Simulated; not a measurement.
# C5H14N2: one molecule under many settings, part 2 of 2

Gaussian basis; the settings change from run to run. Earlier steps stand in the parts before.

### Step 7. wB97X/ANO-RCC-VTZP

This run has a grid of angular degree 11.

in.yaml

```yaml
crystal:
  periodic: [false, false, false]
  atoms:
    - {symbol: C, position_ang: [0.546772, -2.219916, 0.431629]}
    - {symbol: N, position_ang: [-0.083891, -1.087137, -0.200448]}
    - {symbol: C, position_ang: [-0.638921, -1.455029, -1.479831]}
    - {symbol: C, position_ang: [0.820952, 0.043171, -0.289575]}
    - {symbol: C, position_ang: [0.104570, 1.365933, -0.506685]}
    - {symbol: C, position_ang: [-0.796155, 1.742364, 0.658153]}
    - {symbol: N, position_ang: [-0.009041, 1.975226, 1.861506]}
    - {symbol: H, position_ang: [0.901114, -1.939783, 1.425693]}
    - {symbol: H, position_ang: [1.408135, -2.609995, -0.142842]}
    - {symbol: H, position_ang: [-0.174816, -3.033197, 0.542810]}
    - {symbol: H, position_ang: [0.135415, -1.779003, -2.201203]}
    - {symbol: H, position_ang: [-1.347132, -2.277215, -1.353815]}
    - {symbol: H, position_ang: [-1.180380, -0.617604, -1.922796]}
    - {symbol: H, position_ang: [1.573365, -0.111543, -1.086315]}
    - {symbol: H, position_ang: [1.361094, 0.110740, 0.657594]}
    - {symbol: H, position_ang: [-0.486647, 1.343829, -1.427323]}
    - {symbol: H, position_ang: [0.859795, 2.147294, -0.653817]}
    - {symbol: H, position_ang: [-1.469440, 0.903906, 0.854883]}
    - {symbol: H, position_ang: [-1.420417, 2.601537, 0.369078]}
    - {symbol: H, position_ang: [-0.606035, 2.049423, 2.674433]}
    - {symbol: H, position_ang: [0.501671, 2.847021, 1.788872]}
basis:
  gaussian: {orbitals: ANO-RCC-VTZP, final_grid: {core_spheres: 5, valence_spheres: 4, degree: 11}}
hamiltonian: {xc: {name: wB97X}}
output: {forces: true}
```

Run with:

```sh
$ dft run in.yaml --threads 2 --pin off --events-out ev --progress --plain --max-ram 22528MiB --backend cuda --devices 0, --max-vram 18GiB
```

Output, cut to the lines that bear on the results:

```text
Functional definition: wB97X
  name "wB97X"
  cite "Chai & Head-Gordon, J. Chem. Phys. 128, 084106 (2008) doi:10.1063/1.2834918"
  cite "Becke, J. Chem. Phys. 107, 8554 (1997) doi:10.1063/1.475007"
[...]
  # The coefficients of nought are those of the uniform gas.
[...]
      + exact_x_lr(omega)
[...]
      + integral(e_c_pw_opposite_spin*poly(b97_u_opposite, 1, cos1, cos2, cos3, cos4))
2355 factors; their error is unknown
726 factors; integrals over basis functions are off by at most 8.0e-6 eV
[...]
mean field -8398.47301097 eV, -308.6381904636 hartree, gradient 9.7e-6 eV, S^2 0.000000; 0 other end points of the search recorded, 0 dependent functions left out
[...]
reference -8398.47294294 eV, -308.6381879635 hartree; 29, 29 occupied and 377, 377 virtual orbitals, 2355 factors
Total energy: -8398.47294294 eV, -308.6381879635 hartree
Relativity: scalar
[...]
Atom 11 at    -1.347132    -2.277215    -1.353815 Å, force     0.054167     0.082097     0.052475 eV/Å
Atom 12 at    -1.180380    -0.617604    -1.922796 Å, force    -0.013088    -0.048385    -0.034260 eV/Å
Atom 13 at     1.573365    -0.111543    -1.086315 Å, force    -0.023733    -0.078959     0.019623 eV/Å
Atom 14 at     1.361094     0.110740     0.657594 Å, force    -0.093011     0.015129    -0.051503 eV/Å
Atom 15 at    -0.486647     1.343829    -1.427323 Å, force     0.041284    -0.031679     0.061021 eV/Å
Atom 16 at     0.859795     2.147294    -0.653817 Å, force    -0.001499    -0.065264    -0.013313 eV/Å
Atom 17 at    -1.469440     0.903906     0.854883 Å, force     0.048639     0.045585     0.032539 eV/Å
Atom 18 at    -1.420417     2.601537     0.369078 Å, force     0.054168    -0.017104     0.041427 eV/Å
Atom 19 at    -0.606035     2.049423     2.674433 Å, force     0.082304     0.032302    -0.053833 eV/Å
Atom 20 at     0.501671     2.847021     1.788872 Å, force    -0.057869    -0.126610    -0.025114 eV/Å
Dipole moment:    -0.077258     0.174300    -0.039867 e Å
```

Wall time 11 s (1 × H100 (card shared with other runs) with 2 threads of AMD EPYC 7R13, shared host); peak host memory 1.6 GiB.

Largest force 0.289 eV/Å, dipole 0.94 D.

### Step 8. PBEsol/6-31G*

Set apart from the defaults: finite nuclei, high accuracy.

in.yaml, as its differences from that of step 7:

```diff
@@ -25,4 +25,4 @@
 basis:
-  gaussian: {orbitals: ANO-RCC-VTZP, final_grid: {core_spheres: 5, valence_spheres: 4, degree: 11}}
-hamiltonian: {xc: {name: wB97X}}
-output: {forces: true}
+  gaussian: {orbitals: "6-31G*", nuclear_model: gaussian}
+hamiltonian: {xc: {name: PBEsol}}
+accuracy: high
```

Run with:

```sh
$ dft run in.yaml --threads 2 --pin off --events-out ev --progress --plain --max-ram 22528MiB --backend cpu
```

Output:

```text
Functional definition: PBEsol
  name "PBEsol"
  cite "Perdew et al., Phys. Rev. Lett. 100, 136406 (2008) doi:10.1103/PhysRevLett.100.136406"
  cite "Perdew, Burke & Ernzerhof, Phys. Rev. Lett. 77, 3865 (1996) doi:10.1103/PhysRevLett.77.3865"
  parent pbesol
  exchange = pbesol_x
  correlation = pbesol_c
3383 factors; integrals over basis functions are off by at most 4.4e-9 eV
mean field evaluation 1: about -8329.4003 eV, gradient 8.5e1 eV
mean field evaluation 2: about -8300.4718 eV, gradient 1.4e2 eV
mean field evaluation 4: about -8346.1668 eV, gradient 8.7e0 eV
mean field evaluation 8: about -8346.2897 eV, gradient 1.6e-1 eV
mean field evaluation 16: about -8346.2898 eV, gradient 2.5e-5 eV
mean field -8346.28979589 eV, -306.7204926804 hartree, gradient 3.6e-8 eV, S^2 0.000000; 0 other end points of the search recorded, 0 dependent functions left out
reference -8346.28979913 eV, -306.7204927996 hartree; 29, 29 occupied and 104, 104 virtual orbitals, 3383 factors
Total energy: -8346.28979913 eV, -306.7204927996 hartree
```

It took 7 s on 2 threads of AMD EPYC 7R13, shared host; peak memory 0.6 GiB.

### Step 9. B97/def2-SVPD

Options: high accuracy.

in.yaml, as its differences from that of step 8:

```diff
@@ -25,4 +25,5 @@
 basis:
-  gaussian: {orbitals: "6-31G*", nuclear_model: gaussian}
-hamiltonian: {xc: {name: PBEsol}}
+  gaussian: {orbitals: def2-SVPD}
+hamiltonian: {xc: {name: B97}}
 accuracy: high
+output: {forces: true}
```

Same command.

Output, cut to the lines that bear on the results:

```text
Functional definition: B97
  name "B97"
  cite "Becke, J. Chem. Phys. 107, 8554 (1997) doi:10.1063/1.475007"
[...]
      + integral(e_c_pw_opposite_spin*poly(b97_u_opposite, cos0, cos1, cos2))
5224 factors; integrals over basis functions are off by at most 3.4e-9 eV
[...]
mean field -8384.84654856 eV, -308.1374272065 hartree, gradient 2.2e-8 eV, S^2 0.000000; 0 other end points of the search recorded, 0 dependent functions left out
[...]
reference -8384.84655191 eV, -308.1374273295 hartree; 29, 29 occupied and 223, 223 virtual orbitals, 5224 factors
Total energy: -8384.84655191 eV, -308.1374273295 hartree
Atom 0 at     0.546772    -2.219916     0.431629 Å, force    -0.013355    -0.111446     0.131938 eV/Å
Atom 1 at    -0.083891    -1.087137    -0.200448 Å, force    -0.048875    -0.035410     0.046674 eV/Å
[...]
Atom 11 at    -1.347132    -2.277215    -1.353815 Å, force    -0.194517    -0.207614     0.005471 eV/Å
Atom 12 at    -1.180380    -0.617604    -1.922796 Å, force    -0.145730     0.183676    -0.133466 eV/Å
Atom 13 at     1.573365    -0.111543    -1.086315 Å, force     0.202929    -0.029655    -0.183758 eV/Å
Atom 14 at     1.361094     0.110740     0.657594 Å, force     0.156926     0.017409     0.191716 eV/Å
Atom 15 at    -0.486647     1.343829    -1.427323 Å, force    -0.129577     0.018042    -0.231818 eV/Å
Atom 16 at     0.859795     2.147294    -0.653817 Å, force     0.183162     0.197068    -0.057143 eV/Å
Atom 17 at    -1.469440     0.903906     0.854883 Å, force    -0.187872    -0.183684     0.056035 eV/Å
Atom 18 at    -1.420417     2.601537     0.369078 Å, force    -0.167426     0.217509    -0.053806 eV/Å
Atom 19 at    -0.606035     2.049423     2.674433 Å, force    -0.088452     0.008912     0.247116 eV/Å
Atom 20 at     0.501671     2.847021     1.788872 Å, force     0.170703     0.197995     0.037968 eV/Å
Dipole moment:    -0.076411     0.176734    -0.035053 e Å
```

Wall time 73 s (2 threads of AMD EPYC 7R13, shared host); peak memory 2.8 GiB.

Largest force 0.285 eV/Å, dipole 0.94 D.

### Step 10. wB97X-V/cc-pVDZ

Options: charge +1, multiplicity 2, coordinates scaled by 0.96, a grid of angular degree 23.

in.yaml

```yaml
crystal:
  periodic: [false, false, false]
  atoms:
    - {symbol: C, position_ang: [0.524901, -2.131120, 0.414364]}
    - {symbol: N, position_ang: [-0.080535, -1.043651, -0.192430]}
    - {symbol: C, position_ang: [-0.613364, -1.396828, -1.420637]}
    - {symbol: C, position_ang: [0.788114, 0.041445, -0.277992]}
    - {symbol: C, position_ang: [0.100388, 1.311295, -0.486418]}
    - {symbol: C, position_ang: [-0.764309, 1.672669, 0.631827]}
    - {symbol: N, position_ang: [-0.008679, 1.896217, 1.787046]}
    - {symbol: H, position_ang: [0.865070, -1.862191, 1.368666]}
    - {symbol: H, position_ang: [1.351810, -2.505595, -0.137128]}
    - {symbol: H, position_ang: [-0.167823, -2.911869, 0.521097]}
    - {symbol: H, position_ang: [0.129998, -1.707843, -2.113155]}
    - {symbol: H, position_ang: [-1.293247, -2.186127, -1.299663]}
    - {symbol: H, position_ang: [-1.133165, -0.592900, -1.845884]}
    - {symbol: H, position_ang: [1.510431, -0.107081, -1.042862]}
    - {symbol: H, position_ang: [1.306650, 0.106310, 0.631291]}
    - {symbol: H, position_ang: [-0.467181, 1.290076, -1.370230]}
    - {symbol: H, position_ang: [0.825403, 2.061403, -0.627665]}
    - {symbol: H, position_ang: [-1.410663, 0.867749, 0.820688]}
    - {symbol: H, position_ang: [-1.363600, 2.497476, 0.354314]}
    - {symbol: H, position_ang: [-0.581794, 1.967446, 2.567456]}
    - {symbol: H, position_ang: [0.481604, 2.733140, 1.717317]}
basis:
  gaussian: {orbitals: cc-pVDZ, final_grid: {core_spheres: 8, valence_spheres: 7, degree: 23}}
total_charge: 1
magnetization: {spin_polarized: true, initial_magnetization: 1}
hamiltonian: {xc: {name: wB97X-V}}
output: {forces: true}
```

Same command.

Output, cut to the lines that bear on the results:

```text
Functional definition: wB97X-V
  name "wB97X-V"
  cite "Mardirossian & Head-Gordon, Phys. Chem. Chem. Phys. 16, 9904 (2014) doi:10.1039/C3CP54374A"
  cite "Becke, J. Chem. Phys. 107, 8554 (1997) doi:10.1063/1.475007"
  cite "Vydrov & Van Voorhis, J. Chem. Phys. 133, 244103 (2010) doi:10.1063/1.3521275"
[...]
      + integral(e_c_pw_opposite_spin*poly(b97_u_opposite, cos0, cos1)) + vv10(b, c)
1525 factors; integrals over basis functions are off by at most 1.2e-3 eV
535 factors; integrals over basis functions are off by at most 3.9e-6 eV
[...]
mean field -8381.90715760 eV, -308.0294065811 hartree, gradient 4.4e-5 eV, S^2 0.753915; 2 other end points of the search recorded, 0 dependent functions left out
[...]
reference -8381.90715557 eV, -308.0294065064 hartree; 29, 28 occupied and 139, 140 virtual orbitals, 1525 factors
Total energy: -8381.90715557 eV, -308.0294065064 hartree
[...]
Atom 11 at    -1.293247    -2.186127    -1.299663 Å, force    -1.283372    -1.619710     0.128929 eV/Å
Atom 12 at    -1.133165    -0.592900    -1.845884 Å, force    -0.954286     1.578045    -0.952293 eV/Å
Atom 13 at     1.510431    -0.107081    -1.042862 Å, force     0.926719    -0.712310    -1.344962 eV/Å
Atom 14 at     1.306650     0.106310     0.631291 Å, force     1.069668     0.144631     1.782133 eV/Å
Atom 15 at    -0.467181     1.290076    -1.370230 Å, force    -1.005124     0.039959    -1.831326 eV/Å
Atom 16 at     0.825403     2.061403    -0.627665 Å, force     1.380503     1.374496    -0.352277 eV/Å
Atom 17 at    -1.410663     0.867749     0.820688 Å, force    -1.608722    -1.640959     0.397382 eV/Å
Atom 18 at    -1.363600     2.497476     0.354314 Å, force    -1.239053     1.447735    -0.610766 eV/Å
Atom 19 at    -0.581794     1.967446     2.567456 Å, force    -1.352887     0.169874     2.120765 eV/Å
Atom 20 at     0.481604     2.733140     1.717317 Å, force     1.338155     2.128290    -0.074688 eV/Å
Dipole moment:     0.062467    -0.699147    -0.385775 e Å
```

It took 18 s on 2 threads of AMD EPYC 7R13, shared host; peak memory 0.84 GiB.

Largest force 2.826 eV/Å, ⟨S²⟩ 0.754.

### Step 11. All runs side by side

```csv
level,charge,multiplicity,geometry,functions,energy (eV),time
wPBEh/aug-cc-pVTZ,0,1,relaxed,644,-8386.857,3.5 s
wB97X/def2-mTZVPP,-1,2,relaxed,213,-8389.428,71 s
revPBE/cc-pVTZ-DK,0,1,relaxed,406,-8396.951,2.1 s
HSE06/cc-pVTZ,0,1,relaxed,406,-8388.897,13 s
wB97X/pcseg-2,0,1,relaxed,406,-8394.442,2.6 s
wB97X/ANO-RCC-VTZP,0,1,relaxed,406,-8398.473,11 s
PBEsol/6-31G*,0,1,relaxed,133,-8346.290,7 s
B97/def2-SVPD,0,1,relaxed,252,-8384.847,73 s
wB97X-V/cc-pVDZ,1,2,scaled,168,-8381.907,18 s
```

### Step 12. Outcome

This closing draws on all 2 parts.

```
                                         quantity                     value
                                             runs                         9
                                         quickest  revPBE/cc-pVTZ-DK, 2.1 s
                                          slowest       B97/def2-SVPD, 73 s
spread of total energies, same state and geometry                   52.2 eV
                  dipole, same state and geometry            0.94 to 0.98 D
```

**Reading.** Run time spans a factor of 34, from revPBE/cc-pVTZ-DK to B97/def2-SVPD. The jobs differ in tasks and options as well as level. The totals spread over 52 eV; they can't be compared across methods or bases. At the PBE0-D4/def2-TZVP geometry and in the same state, the sound runs without point charges leave forces up to 0.29 eV/Å (wB97X/pcseg-2). At that geometry and state the dipole changes by 4 % between the lowest and highest value.
